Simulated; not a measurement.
# C₈H₁₆: one molecule under many settings, part 2 of 2

Gaussian basis; the settings change from run to run. Earlier steps stand in the parts before.

## 7. revPBE0/6-31G

This run has atoms shaken by 0.15 Å, a grid of angular degree 47, relativity set to scalar, the search for lower states set to full.

File in.yaml:

```yaml
crystal:
  periodic: [false, false, false]
  atoms:
    - {symbol: C, position_ang: [2.043494, 1.007855, -1.510620]}
    - {symbol: C, position_ang: [0.964349, 0.782673, -0.858574]}
    - {symbol: C, position_ang: [1.111665, -0.852060, -0.478906]}
    - {symbol: C, position_ang: [-0.340168, -1.549405, -0.202432]}
    - {symbol: C, position_ang: [-1.071368, -0.430871, 1.130211]}
    - {symbol: C, position_ang: [-2.243499, -0.926351, 1.516222]}
    - {symbol: C, position_ang: [-1.179672, 0.847362, 0.715663]}
    - {symbol: C, position_ang: [0.444983, 1.308705, 0.197333]}
    - {symbol: H, position_ang: [2.192228, 1.927754, -2.169169]}
    - {symbol: H, position_ang: [2.828201, 0.301769, -2.074023]}
    - {symbol: H, position_ang: [2.831883, 1.213886, -0.378185]}
    - {symbol: H, position_ang: [0.299326, 0.442005, -1.770185]}
    - {symbol: H, position_ang: [2.077026, -1.031247, 0.276984]}
    - {symbol: H, position_ang: [1.213372, -1.509979, -1.112938]}
    - {symbol: H, position_ang: [-1.167472, -1.319585, -1.011822]}
    - {symbol: H, position_ang: [-0.215323, -2.679064, 0.275368]}
    - {symbol: H, position_ang: [-0.360065, -0.263138, 2.071815]}
    - {symbol: H, position_ang: [-2.407478, -2.082030, 1.833279]}
    - {symbol: H, position_ang: [-2.967950, -0.882176, 0.737478]}
    - {symbol: H, position_ang: [-2.762786, -0.459542, 2.117815]}
    - {symbol: H, position_ang: [-1.645388, 0.670019, -0.206753]}
    - {symbol: H, position_ang: [-1.304629, 1.633592, 1.294045]}
    - {symbol: H, position_ang: [1.204651, 1.496661, 1.002074]}
    - {symbol: H, position_ang: [0.132454, 2.366998, -0.177615]}
basis:
  gaussian: {orbitals: 6-31G, final_grid: {core_spheres: 20, valence_spheres: 16, degree: 47}}
hamiltonian: {xc: {name: revPBE0}, pseudopotentials: {relativity: scalar}}
scf: {lower_state_search: full}
output: {forces: true}
```

The run is started by

```bash
$ dft run in.yaml --threads 4 --pin off --events-out ev --progress --plain --max-ram 66560MiB --backend cpu
```

The program printed, cut to the lines that bear on the results:

```text
Functional definition: revPBE0
  name "revPBE0"
  cite "Zhang & Yang, Phys. Rev. Lett. 80, 890 (1998) doi:10.1103/PhysRevLett.80.890"
  cite "Adamo & Barone, J. Chem. Phys. 110, 6158 (1999) doi:10.1063/1.478522"
  cite "Perdew, Burke & Ernzerhof, Phys. Rev. Lett. 77, 3865 (1996) doi:10.1103/PhysRevLett.77.3865"
[...]
1528 factors; integrals over basis functions are off by at most 1.9e-4 eV
[...]
mean field -8542.60742688 eV, -313.9350325507 hartree, gradient 6.9e-5 eV, S^2 0.000000; 0 other end points of the search recorded, 0 dependent functions left out
[...]
reference -8542.60745796 eV, -313.9350336929 hartree; 32, 32 occupied and 72, 72 virtual orbitals, 1528 factors
Total energy: -8542.60745796 eV, -313.9350336929 hartree
Relativity: scalar
Atom 0 at     2.043494     1.007855    -1.510620 Å, force    16.357485     5.011151    -2.813634 eV/Å
[...]
Atom 14 at    -1.167472    -1.319585    -1.011822 Å, force     2.018084    -1.114391     1.084024 eV/Å
Atom 15 at    -0.215323    -2.679064     0.275368 Å, force    -0.748363     3.011387    -1.551585 eV/Å
Atom 16 at    -0.360065    -0.263138     2.071815 Å, force    -0.551668    -1.787362    -1.524150 eV/Å
Atom 17 at    -2.407478    -2.082030     1.833279 Å, force     1.125227     2.368020    -0.487988 eV/Å
Atom 18 at    -2.967950    -0.882176     0.737478 Å, force    -0.766168    -0.248225    -1.931070 eV/Å
Atom 19 at    -2.762786    -0.459542     2.117815 Å, force    -4.647656     5.271622     7.545139 eV/Å
Atom 20 at    -1.645388     0.670019    -0.206753 Å, force    -1.710091     1.935203    -1.906062 eV/Å
Atom 21 at    -1.304629     1.633592     1.294045 Å, force    -1.951700     3.488045     3.057171 eV/Å
Atom 22 at     1.204651     1.496661     1.002074 Å, force    -0.814656    -0.460517    -0.072461 eV/Å
Atom 23 at     0.132454     2.366998    -0.177615 Å, force     0.568052    -0.569871     1.160068 eV/Å
Dipole moment:    -0.138507     0.002598    -0.113361 e Å
```

Wall time 4.2 s (4 threads of AMD EPYC 7R13, shared host).

Largest force 17.697 eV/Å, dipole 0.86 D.

## 8. BLYP/pcseg-2

Options: D3(BJ) with three-body dispersion.

File in.yaml:

```yaml
crystal:
  periodic: [false, false, false]
  atoms:
    - {symbol: C, position_ang: [2.312022, 1.003231, -1.478079]}
    - {symbol: C, position_ang: [0.947457, 0.512181, -1.028311]}
    - {symbol: C, position_ang: [1.006982, -0.923538, -0.519711]}
    - {symbol: C, position_ang: [-0.348667, -1.419091, -0.040575]}
    - {symbol: C, position_ang: [-0.947450, -0.512179, 1.028290]}
    - {symbol: C, position_ang: [-2.311981, -1.003235, 1.478152]}
    - {symbol: C, position_ang: [-1.007010, 0.923529, 0.519668]}
    - {symbol: C, position_ang: [0.348633, 1.419096, 0.040531]}
    - {symbol: H, position_ang: [2.260603, 2.023913, -1.866570]}
    - {symbol: H, position_ang: [2.726831, 0.365166, -2.263045]}
    - {symbol: H, position_ang: [3.018200, 1.001776, -0.641558]}
    - {symbol: H, position_ang: [0.271016, 0.529443, -1.895382]}
    - {symbol: H, position_ang: [1.726488, -0.972339, 0.308993]}
    - {symbol: H, position_ang: [1.396042, -1.580726, -1.304613]}
    - {symbol: H, position_ang: [-1.042057, -1.463228, -0.891506]}
    - {symbol: H, position_ang: [-0.265688, -2.441652, 0.342593]}
    - {symbol: H, position_ang: [-0.270955, -0.529415, 1.895320]}
    - {symbol: H, position_ang: [-2.260550, -2.023973, 1.866495]}
    - {symbol: H, position_ang: [-3.018262, -1.001636, 0.641719]}
    - {symbol: H, position_ang: [-2.726670, -0.365263, 2.263254]}
    - {symbol: H, position_ang: [-1.726514, 0.972297, -0.309040]}
    - {symbol: H, position_ang: [-1.396085, 1.580726, 1.304556]}
    - {symbol: H, position_ang: [1.042012, 1.463266, 0.891468]}
    - {symbol: H, position_ang: [0.265640, 2.441648, -0.342658]}
basis:
  gaussian: {orbitals: pcseg-2}
hamiltonian: {xc: {name: BLYP}, dispersion: d3bjatm}
output: {forces: true}
```

The run is started by

```bash
$ dft run in.yaml --threads 4 --pin off --events-out ev --progress --plain --max-ram 66560MiB --backend cuda --devices 0, --max-vram 37GiB
```

The program printed, cut to the lines that bear on the results:

```text
Functional definition: BLYP
  name "BLYP"
  cite "Becke, Phys. Rev. A 38, 3098 (1988) doi:10.1103/PhysRevA.38.3098"
  cite "Lee, Yang & Parr, Phys. Rev. B 37, 785 (1988) doi:10.1103/PhysRevB.37.785"
[...]
2112 factors; their error is unknown
[...]
mean field -8555.77671586 eV, -314.4189949941 hartree, gradient 4.0e-5 eV, S^2 0.000000; 0 other end points of the search recorded, 0 dependent functions left out
[...]
reference -8555.77721203 eV, -314.4190132281 hartree; 32, 32 occupied and 432, 432 virtual orbitals, 2112 factors
Total energy: -8557.04897746 eV, -314.4657497457 hartree
Atom 0 at     2.312022     1.003231    -1.478079 Å, force     0.274722     0.108527    -0.131191 eV/Å
Atom 1 at     0.947457     0.512181    -1.028311 Å, force    -0.073022     0.031772    -0.218534 eV/Å
Atom 2 at     1.006982    -0.923538    -0.519711 Å, force     0.258505    -0.241407    -0.037761 eV/Å
[...]
Atom 14 at    -1.042057    -1.463228    -0.891506 Å, force    -0.084349    -0.019925    -0.105534 eV/Å
Atom 15 at    -0.265688    -2.441652     0.342593 Å, force     0.002069    -0.139608     0.040473 eV/Å
Atom 16 at    -0.270955    -0.529415     1.895320 Å, force     0.080193    -0.004365     0.112418 eV/Å
Atom 17 at    -2.260550    -2.023973     1.866495 Å, force    -0.010760    -0.139427     0.057562 eV/Å
Atom 18 at    -3.018262    -1.001636     0.641719 Å, force    -0.104031    -0.005021    -0.101286 eV/Å
Atom 19 at    -2.726670    -0.365263     2.263254 Å, force    -0.071428     0.076466     0.109197 eV/Å
Atom 20 at    -1.726514     0.972297    -0.309040 Å, force    -0.094958     0.017844    -0.096504 eV/Å
Atom 21 at    -1.396085     1.580726     1.304556 Å, force    -0.062484     0.090112     0.095397 eV/Å
Atom 22 at     1.042012     1.463266     0.891468 Å, force     0.084355     0.019913     0.105563 eV/Å
Atom 23 at     0.265640     2.441648    -0.342658 Å, force    -0.002068     0.139614    -0.040476 eV/Å
Dipole moment:    -0.000000     0.000002    -0.000001 e Å
```

It took 8 s on 1 × H100 (card shared with other runs) with 4 threads of AMD EPYC 7R13, shared host.

Largest force 0.356 eV/Å, dipole 0.00 D.

## 9. B97/def2-TZVPD

Options: charge +1, multiplicity 2, restricted open-shell orbitals, atoms shaken by 0.03 Å, density fitting with def2-universal-jkfit, the search for lower states set to off.

File in.yaml:

```yaml
crystal:
  periodic: [false, false, false]
  atoms:
    - {symbol: C, position_ang: [2.298510, 0.980272, -1.482696]}
    - {symbol: C, position_ang: [0.947255, 0.470862, -1.034967]}
    - {symbol: C, position_ang: [1.023368, -0.928457, -0.524332]}
    - {symbol: C, position_ang: [-0.365655, -1.423544, 0.001635]}
    - {symbol: C, position_ang: [-0.943788, -0.484432, 1.055784]}
    - {symbol: C, position_ang: [-2.347368, -0.962935, 1.467660]}
    - {symbol: C, position_ang: [-0.961230, 0.977119, 0.477583]}
    - {symbol: C, position_ang: [0.321719, 1.407108, 0.065987]}
    - {symbol: H, position_ang: [2.242943, 2.039595, -1.886756]}
    - {symbol: H, position_ang: [2.755525, 0.323833, -2.218556]}
    - {symbol: H, position_ang: [3.022580, 0.973351, -0.631946]}
    - {symbol: H, position_ang: [0.275003, 0.493234, -1.926784]}
    - {symbol: H, position_ang: [1.729968, -0.937432, 0.280112]}
    - {symbol: H, position_ang: [1.356520, -1.583367, -1.275527]}
    - {symbol: H, position_ang: [-1.026721, -1.435004, -0.918887]}
    - {symbol: H, position_ang: [-0.306789, -2.485632, 0.351871]}
    - {symbol: H, position_ang: [-0.277738, -0.532339, 1.855251]}
    - {symbol: H, position_ang: [-2.300745, -2.030747, 1.854929]}
    - {symbol: H, position_ang: [-3.015178, -1.007088, 0.624586]}
    - {symbol: H, position_ang: [-2.690302, -0.333050, 2.298320]}
    - {symbol: H, position_ang: [-1.735071, 0.952565, -0.285144]}
    - {symbol: H, position_ang: [-1.402196, 1.546606, 1.328169]}
    - {symbol: H, position_ang: [1.089774, 1.427324, 0.898052]}
    - {symbol: H, position_ang: [0.222785, 2.489162, -0.330879]}
basis:
  gaussian: {orbitals: def2-TZVPD, fitting: {mean_field: def2-universal-jkfit}}
total_charge: 1
magnetization: {spin_polarized: false, initial_magnetization: 1}
hamiltonian: {xc: {name: B97}}
scf: {lower_state_search: off}
```

Same command.

The program printed, cut to the lines that bear on the results:

```text
Functional definition: B97
  name "B97"
  cite "Becke, J. Chem. Phys. 107, 8554 (1997) doi:10.1063/1.475007"
[...]
      + integral(e_c_pw_opposite_spin*poly(b97_u_opposite, cos0, cos1, cos2))
[...]
888 factors; integrals over basis functions are off by at most 4.0e-1 eV
[...]
mean field -8547.95691638 eV, -314.1316226638 hartree, gradient 9.5e-6 eV, S^2 0.750000; 0 other end points of the search recorded, 0 dependent functions left out
reference -8547.95695287 eV, -314.1316240045 hartree; 32, 31 occupied and 408, 409 virtual orbitals, 888 factors
Total energy: -8547.95695287 eV, -314.1316240045 hartree
Checks for a lower state left out: stability, starts, cluster_reference, orbital_swaps, neighbouring_geometries, increment
```

Wall time 8.5 s (1 × H100 (card shared with other runs) with 4 threads of AMD EPYC 7R13, shared host).

## 10. HSE06/aug-pcseg-2

File in.yaml:

```yaml
crystal:
  periodic: [false, false, false]
  atoms:
    - {symbol: C, position_ang: [2.312022, 1.003231, -1.478079]}
    - {symbol: C, position_ang: [0.947457, 0.512181, -1.028311]}
    - {symbol: C, position_ang: [1.006982, -0.923538, -0.519711]}
    - {symbol: C, position_ang: [-0.348667, -1.419091, -0.040575]}
    - {symbol: C, position_ang: [-0.947450, -0.512179, 1.028290]}
    - {symbol: C, position_ang: [-2.311981, -1.003235, 1.478152]}
    - {symbol: C, position_ang: [-1.007010, 0.923529, 0.519668]}
    - {symbol: C, position_ang: [0.348633, 1.419096, 0.040531]}
    - {symbol: H, position_ang: [2.260603, 2.023913, -1.866570]}
    - {symbol: H, position_ang: [2.726831, 0.365166, -2.263045]}
    - {symbol: H, position_ang: [3.018200, 1.001776, -0.641558]}
    - {symbol: H, position_ang: [0.271016, 0.529443, -1.895382]}
    - {symbol: H, position_ang: [1.726488, -0.972339, 0.308993]}
    - {symbol: H, position_ang: [1.396042, -1.580726, -1.304613]}
    - {symbol: H, position_ang: [-1.042057, -1.463228, -0.891506]}
    - {symbol: H, position_ang: [-0.265688, -2.441652, 0.342593]}
    - {symbol: H, position_ang: [-0.270955, -0.529415, 1.895320]}
    - {symbol: H, position_ang: [-2.260550, -2.023973, 1.866495]}
    - {symbol: H, position_ang: [-3.018262, -1.001636, 0.641719]}
    - {symbol: H, position_ang: [-2.726670, -0.365263, 2.263254]}
    - {symbol: H, position_ang: [-1.726514, 0.972297, -0.309040]}
    - {symbol: H, position_ang: [-1.396085, 1.580726, 1.304556]}
    - {symbol: H, position_ang: [1.042012, 1.463266, 0.891468]}
    - {symbol: H, position_ang: [0.265640, 2.441648, -0.342658]}
basis:
  gaussian: {orbitals: aug-pcseg-2}
hamiltonian: {xc: {name: HSE06}}
output: {forces: true}
```

Launched as before.

The program printed, cut to the lines that bear on the results:

```text
Functional definition: HSE06
  name "HSE06"
  cite "Heyd, Scuseria & Ernzerhof, J. Chem. Phys. 118, 8207 (2003) doi:10.1063/1.1564060"
  cite "Krukau, Vydrov, Izmaylov & Scuseria, J. Chem. Phys. 125, 224106 (2006) doi:10.1063/1.2404663"
  cite "Heyd & Scuseria, J. Chem. Phys. 120, 7274 (2004) doi:10.1063/1.1668634"
  cite "Ernzerhof & Perdew, J. Chem. Phys. 109, 3313 (1998) doi:10.1063/1.476928"
  cite "Perdew, Burke & Ernzerhof, Phys. Rev. Lett. 77, 3865 (1996) doi:10.1103/PhysRevLett.77.3865"
  parent pbe
[...]
  # The whole range is PBE's own exchange, as in plane waves. The composition of these papers is wPBEh.
[...]
2608 factors; their error is unknown
261 factors; integrals over basis functions are off by at most 1.3e-6 eV
[...]
Atom 14 at    -1.042057    -1.463228    -0.891506 Å, force     0.015602    -0.004147     0.018565 eV/Å
Atom 15 at    -0.265688    -2.441652     0.342593 Å, force    -0.003320     0.017945    -0.009639 eV/Å
Atom 16 at    -0.270955    -0.529415     1.895320 Å, force    -0.018339    -0.001279    -0.016275 eV/Å
Atom 17 at    -2.260550    -2.023973     1.866495 Å, force    -0.006775     0.022797    -0.006007 eV/Å
Atom 18 at    -3.018262    -1.001636     0.641719 Å, force     0.012307    -0.002210     0.023642 eV/Å
Atom 19 at    -2.726670    -0.365263     2.263254 Å, force     0.004728    -0.018133    -0.015803 eV/Å
Atom 20 at    -1.726514     0.972297    -0.309040 Å, force     0.013586     0.003050     0.020282 eV/Å
Atom 21 at    -1.396085     1.580726     1.304556 Å, force     0.004887    -0.011245    -0.016636 eV/Å
Atom 22 at     1.042012     1.463266     0.891468 Å, force    -0.015593     0.004131    -0.018536 eV/Å
Atom 23 at     0.265640     2.441648    -0.342658 Å, force     0.003324    -0.017939     0.009641 eV/Å
Dipole moment:     0.000000     0.000002    -0.000001 e Å
```

It took 16 s on 1 × H100 (card shared with other runs) with 4 threads of AMD EPYC 7R13, shared host; peak host memory 1.5 GiB.

Largest force 0.056 eV/Å, dipole 0.00 D.

## 11. The runs in one table

```csv
level,charge,multiplicity,geometry,functions,energy (eV),time
LC-wPBE/def2-SVPD,0,1,relaxed,288,-8547.710,12 s
PBE0/6-31++G**,0,1,relaxed,248,-8551.966,26 s
PBE0-DH/ANO-RCC-VTZP,0,1,shaken,464,-8536.098,2.2 min
B3LYP5/6-31++G**,0,1,scaled,248,-8551.267,22 s
SPW92/def2-TZVPP,-1,2,shaken,472,-8477.759,32 s
revPBE0/6-31G,0,1,shaken,104,-8542.607,4.2 s
BLYP/pcseg-2,0,1,relaxed,464,-8557.049,8 s
B97/def2-TZVPD,1,2,shaken,440,-8547.957,8.5 s
HSE06/aug-pcseg-2,0,1,relaxed,736,-8550.091,16 s
```

## 12. What came out

This closing draws on all 2 parts.

| quantity | value |
| --- | --- |
| runs | 9 |
| quickest | revPBE0/6-31G, 4.2 s |
| slowest | PBE0-DH/ANO-RCC-VTZP, 2.2 min |
| spread of total energies, same state and geometry | 9.3 eV |
| dipole, same state and geometry | 0.00 to 0.00 D |

Run time spans a factor of 31, from revPBE0/6-31G to PBE0-DH/ANO-RCC-VTZP. The jobs differ in tasks and options as well as level. At the PBE0-D4/def2-TZVP geometry and in the same state, runs without warnings or point charges leave forces up to 0.36 eV/Å (BLYP/pcseg-2), against 25.6 eV/Å where the atoms were moved.
